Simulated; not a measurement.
# Sb: stress in a strained cell

Sb is deformed so: equal xx and yy strain of +1 %. What stress and forces result, by LAPW, PAW and all-electron datasets made for the crystal?

Method: DFT PBE, scalar-relativistic.

## (1) The system as given

The structure is tetragonal, space group I4/mmm (No. 139). The conventional cell has a = 3.010 Å, b = 3.010 Å, c = 4.960 Å, α = 90.00°, β = 90.00°, γ = 90.00°. Around Sb (site symmetry 4/mmm) lie 12 Sb at 3.01 to 3.27 Å.

Structure file:

```xyz
1
Lattice="-1.5050 1.5050 2.4800 1.5050 -1.5050 2.4800 1.5050 1.5050 -2.4800" Properties=species:S:1:pos:R:3 pbc="T T T"
Sb    0.0000    0.0000    0.0000
```

## (2) The deformed structure

Space group I4/mmm before, I4/mmm after.

## (3) All-electron LAPW

File input.yaml:

```yaml
crystal:
  lattice:
    - [-1.52005, 1.52005, 2.48]
    - [1.52005, -1.52005, 2.48]
    - [1.52005, 1.52005, -2.48]
  atoms:
    - { symbol: Sb, position: [0.0, 0.0, 0.0] }
kpoints:
  mp_grid: { grid: [19, 19, 19] }
  band_path:
    path:
      - [0.0, 0.0, 0.0]
      - [0.0, 0.0, 0.5]
      - [0.25, 0.25, 0.25]
      - [0.0, 0.5, 0.0]
      - [0.0, 0.0, 0.0]
      - [0.5, 0.5, -0.5]
      - [0.3439187696, 0.6560812304, -0.3439187696]
      - [-0.3439187696, 0.3439187696, 0.3439187696]
      - [0.0, 0.0, 0.0]
    npoints: 5
scf:
  occupations: { method: fermi_dirac, width: 0.05 }
hamiltonian:
  xc: pbe
  pseudopotentials: { kind: all_electron, lapw: { basis_error: 0.00025 } }
output:
  forces: true
  stress: true
  eigenvalues: true
```

The run is started by

```bash
> dft run input.yaml --threads 1 --pin off --max-ram 3072MiB --backend cpu --events-out ev --progress --plain --runs-dir out
```

Output, shortened:

```text
LAPW: plane waves up to 7.918 Å⁻¹, error target 2.5e-4 eV per atom; small_component_spin mean_spin; Sb in spheres of 1.520 Å, 23 of its electrons in bands, Dirac shells []
[...]
Pseudopotentials: kind: all_electron
Pseudopotential: Sb, LAPW, valence charge 23, Koelling and Harmon's equation, gaussian nucleus
Functional definition: PBE
[...]
Crystal: 1 atoms, lattice volume = 22.921 Å³
Basis set: ecut = 238.84347969382947 eV, 195 PW (Γ), FFT grids on a1+a3, a2+a3, a3, exchange–correlation at level 2
Bands: 16, of which v1, the nominal top of the filled ones, is band 12 counted from 1 (11 counted from 0)
Symmetry: 16 space group operations
Space group: I4/mmm (ITA 139), of the structure as read, at distance tolerance 2.8e-5 Å
k-points: 550 of 6859
[...]
SCF iter   1: F=—  HF=-176367.692585 eV  |F-HF|=—  |Δ(HF+E_count)|=         —  Δρ=6.83e-3  dr2=6.93e-3  ethr=3.01e-5  ⟨swp⟩=3.5  Hψ=63475  notcnv=0
[...]
SCF iter   7: F=-176367.684897 eV  HF=-176367.684897 eV  |F-HF|=3.20e-10  |Δ(HF+E_count)|=   6.08e-8  Δρ=7.65e-6  dr2=1.73e-8  ethr=1.36e-9  ⟨swp⟩=2.1  Hψ=24630  notcnv=0
[...]
NSCF: frozen V_eff on 41 k-points
SCF converged after 7 iterations
Free energy (F): -176367.684897 eV
[...]
E sigma→0 (E₀):  -176367.682745 eV
Entropy (-TS):   -0.004304 eV (-4.304 meV/atom)
Fermi energy:    18.008092 eV
[...]
--- Forces (eV/Å), atoms counted from 1 ---
  atom   1  Sb    -0.00000000     0.00000000     0.00000000
[...]
--- Stress (GPa, compression-positive) ---
       16.904686       0.000000      -0.000000
        0.000000      16.904686       0.000000
       -0.000000       0.000000      15.730068
  P = ⅓ Tr σ = 16.5131 GPa (165.131 kbar)
--- Band table (eV; the first three rows and the last of 550) ---
  k-point 0: bands = ["-126.6329", "-79.6144", "-79.6017", "-79.6017", "-11.5662", "-11.4788", "-11.4619", "-11.4619", "-11.3827", "3.6362", "24.3383", "24.5540", "24.5540", "28.2937", "28.7770", "29.7597"]
[...]
```

Wall time 51 s (1 thread of Arm Neoverse V1, shared host); peak memory 0.71 GiB.

In short: pressure 16.51 GPa; no gap.

## (4) Frozen-core PAW

File input.yaml:

```yaml
crystal:
  lattice:
    - [-1.52005, 1.52005, 2.48]
    - [1.52005, -1.52005, 2.48]
    - [1.52005, 1.52005, -2.48]
  atoms:
    - { symbol: Sb, position: [0.0, 0.0, 0.0] }
kpoints:
  mp_grid: { grid: [19, 19, 19] }
scf:
  occupations: { method: fermi_dirac, width: 0.05 }
hamiltonian:
  xc: pbe
  pseudopotentials: { kind: paw }
output:
  forces: true
  stress: true
  eigenvalues: true
  efg: { contact_densities: true }
```

The run is started by

```bash
> dft run input.yaml --threads 1 --pin off --max-ram 3072MiB --backend cpu --events-out ev --progress --plain --runs-dir out
```

Output, shortened:

```text
Sb: output.efg is read without spin–orbit coupling, which moves field gradients at and beside such atoms by some per cent and up to a factor of two; PAW files take it under magnetization.noncollinear and magnetization.spin_orbit
[...]
Pseudopotentials: kind: paw
Pseudopotential: Sb, paw, valence charge 15, recommended cutoff 420 eV (normal)
Functional definition: PBE
[...]
Crystal: 1 atoms, lattice volume = 22.921 Å³
Basis set: ecut = 420 eV, 437 PW (Γ), exchange–correlation on 48×48×48 points (8 copies of the dense FFT grid, shifted against one another)
Bands: 12, of which v1, the nominal top of the filled ones, is band 8 counted from 1 (7 counted from 0)
Symmetry: 16 space group operations
Space group: I4/mmm (ITA 139), of the structure as read, at distance tolerance 2.8e-5 Å
k-points: 550 of 6859
[...]
SCF converged after 6 iterations
Free energy (F): -6483.982344 eV
[...]
E sigma→0 (E₀):  -6483.980190 eV
Entropy (-TS):   -0.004307 eV (-4.307 meV/atom)
Fermi energy:    14.536783 eV
[...]
--- Forces (eV/Å), atoms counted from 1 ---
  atom   1  Sb     0.00000000     0.00000000     0.00000000
[...]
--- Stress (GPa, compression-positive) ---
       16.901197       0.000000      -0.000000
        0.000000      16.901197      -0.000000
        0.000000      -0.000000      15.732077
  P = ⅓ Tr σ = 16.5115 GPa (165.115 kbar)
--- PAW observables at the nuclei: V_zz in 10²¹ V/m², potentials from the cell's mean, atoms counted from 1 ---
  atom   1  Sb V_zz =    +3.554952   η = 0.0000   by run symmetry: allowed
            electrostatic potential = -8415.051414 V   contact ρ = 1350142.082359 e/Å³
--- Band table (eV; the first three rows and the last of 550) ---
  k-point 0: bands = ["-15.0260", "-14.9402", "-14.9229", "-14.9229", "-14.8424", "0.1621", "20.8702", "21.0870", "21.0870", "24.8290", "25.2862", "26.2695"]
[...]
```

Run time: 9.8 s. Hardware: 1 thread of Arm Neoverse V1, shared host; peak memory 0.45 GiB.

Result: pressure 16.51 GPa; no gap; Vzz Sb 3.55 (η = 0.00) (10²¹ V/m²).

## (5) All-electron PAW on datasets made for the crystal

input.yaml, as its differences from that of step 4:

```diff
@@ -13,3 +13,3 @@
   xc: pbe
-  pseudopotentials: { kind: paw }
+  pseudopotentials: { kind: all_electron, datasets: crystal }
 output:
```

The run is started by

```bash
> dft run input.yaml --threads 1 --pin off --max-ram 3072MiB --backend cpu --events-out ev --progress --plain --runs-dir out
```

Output, shortened:

```text
[...]
Sb: output.efg is read without spin–orbit coupling, which moves field gradients at and beside such atoms by some per cent and up to a factor of two; PAW files take it under magnetization.noncollinear and magnetization.spin_orbit
[...]
Pseudopotentials: kind: all_electron
Pseudopotential: Sb, paw, valence charge 15, recommended cutoff 180 eV (normal), Koelling and Harmon's equation, gaussian nucleus
Functional definition: PBE
[...]
Crystal: 1 atoms, lattice volume = 22.921 Å³
Basis set: ecut = 180 eV, 129 PW (Γ), exchange–correlation on 30×30×30 points (8 copies of the dense FFT grid, shifted against one another)
Bands: 7, of which v1, the nominal top of the filled ones, is band 3 counted from 1 (2 counted from 0)
Symmetry: 16 space group operations
Space group: I4/mmm (ITA 139), of the structure as read, at distance tolerance 2.8e-5 Å
k-points: 550 of 6859
[...]
Fermi energy:    18.008082 eV
[...]
  The terms above E_closure are by the made datasets' own strengths, without shells solved beside the bands.
--- Forces (eV/Å), atoms counted from 1 ---
  atom   1  Sb    -0.00000000     0.00000000     0.00000000
[...]
--- Stress (GPa, compression-positive) ---
       16.904211      -0.000000      -0.000000
       -0.000000      16.904211      -0.000000
        0.000000      -0.000000      15.730506
  P = ⅓ Tr σ = 16.5130 GPa (165.130 kbar)
  It holds what live shells' own plane waves past their cutoff add
--- PAW observables at the nuclei: V_zz in 10²¹ V/m², potentials from the cell's mean, atoms counted from 1 ---
  atom   1  Sb V_zz =    +3.666304   η = 0.0000   by run symmetry: allowed
            electrostatic potential = -8414.967424 V   contact ρ = 1350027.055327 e/Å³
--- Band table (eV; the first three rows and the last of 550) ---
  k-point 0: bands = ["3.6362", "24.3384", "24.5539", "24.5539", "28.2937"]
[...]
```

Run time: 14 s. Hardware: 1 thread of Arm Neoverse V1, shared host; peak memory 0.44 GiB.

Read from it: pressure 16.51 GPa; no gap; Vzz Sb 3.67 (η = 0.00) (10²¹ V/m²).

## (6) Side by side

Stress (GPa, compression positive):

| method | xx | yy | zz | yz | xz | xy |
| --- | --- | --- | --- | --- | --- | --- |
| LAPW | 16.90 | 16.90 | 15.73 | 0.00 | 0.00 | 0.00 |
| PAW | 16.90 | 16.90 | 15.73 | 0.00 | 0.00 | 0.00 |
| crystal datasets | 16.90 | 16.90 | 15.73 | 0.00 | 0.00 | 0.00 |

| method | pressure (GPa) | Vzz Sb (10²¹ V/m²) | SCF cycles, all passes |
| --- | --- | --- | --- |
| LAPW | 16.51 | – | 7 |
| PAW | 16.51 | 3.55 | 6 |
| crystal datasets | 16.51 | 3.67 | 6 |

## (7) What came out

| quantity | value |
| --- | --- |
| pressure | LAPW 16.51, PAW 16.51, crystal datasets 16.51 GPa |
| largest shear or deviatoric stress (LAPW) | 0.78 GPa |

What this shows: The largest part of the stress beyond the pressure is 0.78 GPa in size, in the zz component. No run of the undeformed cell stands beside it, so the pressure holds what the given cell had before the change. PAW: stress within 0.01 GPa of LAPW. Crystal datasets: stress within 0.01 GPa of LAPW. Spin-orbit coupling is left out, though the cell holds Sb; in elements this heavy it can shift bands and gaps by tenths of an eV.
